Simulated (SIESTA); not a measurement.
## In3Cu under changes of volume

One of the cells (22.971 Å³/atom); the others are scaled copies at fixed shape and fractional positions:

```
CELL_PARAMETERS angstrom
4.51246 0.00000 0.00000
0.00000 4.51246 0.00000
0.00000 0.00000 4.51246
ATOMIC_POSITIONS crystal
In 0.50000 0.50000 0.00000
In 0.50000 0.00000 0.50000
In 0.00000 0.50000 0.50000
Cu 0.00000 0.00000 0.00000
```

The cell comes from a database or a generator and needn't be the stable form of this composition.

```yaml
Program: SIESTA 5.4.2
Functional: PBE
Potentials_or_basis: PseudoDojo 0.4 standard (PBE files)
Basis: DZP (energy shift 0.003 Ry; two zetas on semicore shells)
Grid_cutoff: 800 Ry
Energy_shift: 0.003 Ry
k_mesh: 6 × 6 × 6
Occupations: fermi-dirac, width 0.05 eV
Spin: no spin polarisation
```

| volume (Å³/atom) | energy over the lowest point (meV/atom) | pressure (GPa) |
| --- | --- | --- |
| 21.169 | ? | ? |
| 21.620 | 13.00 | 3.0 |
| 22.070 | 5.79 | 2.0 |
| 22.971 | 0.00 | 0.1 |
| 23.421 | 1.14 | -0.8 |
| 23.872 | 4.47 | -1.5 |

What does the run at 21.169 Å³/atom give?

Energy over the lowest point 23.19 meV/atom; pressure 4.2 GPa.

Worked out: A Birch-Murnaghan fit of order 3 (a polynomial in V^(-2/3)) to the other rows has its minimum at 23.00 Å³/atom with B0 = V·E''(V) = 46 GPa and B' = 3.3. It gives 23.53 meV/atom at 21.169 Å³/atom, against the run's 23.19, and -dE/dV = 4.4 GPa, against 4.2.

Energies are extrapolated to zero smearing.

Caveats: short orbitals over semicore shells can move pressures by several GPa; the basis of atomic orbitals isn't converged, which shifts pressures, moduli and gaps.

Timing: 6 timed runs behind this (PBE single point; inputs of 4 atoms) took 4.1 to 4.6 min of wall time each (median 4.4 min), on one thread of Arm Neoverse V2. Launch command of the longest: `siesta < In3Cu.fdf > In3Cu.out 2>&1`. The hosts were shared with other jobs.
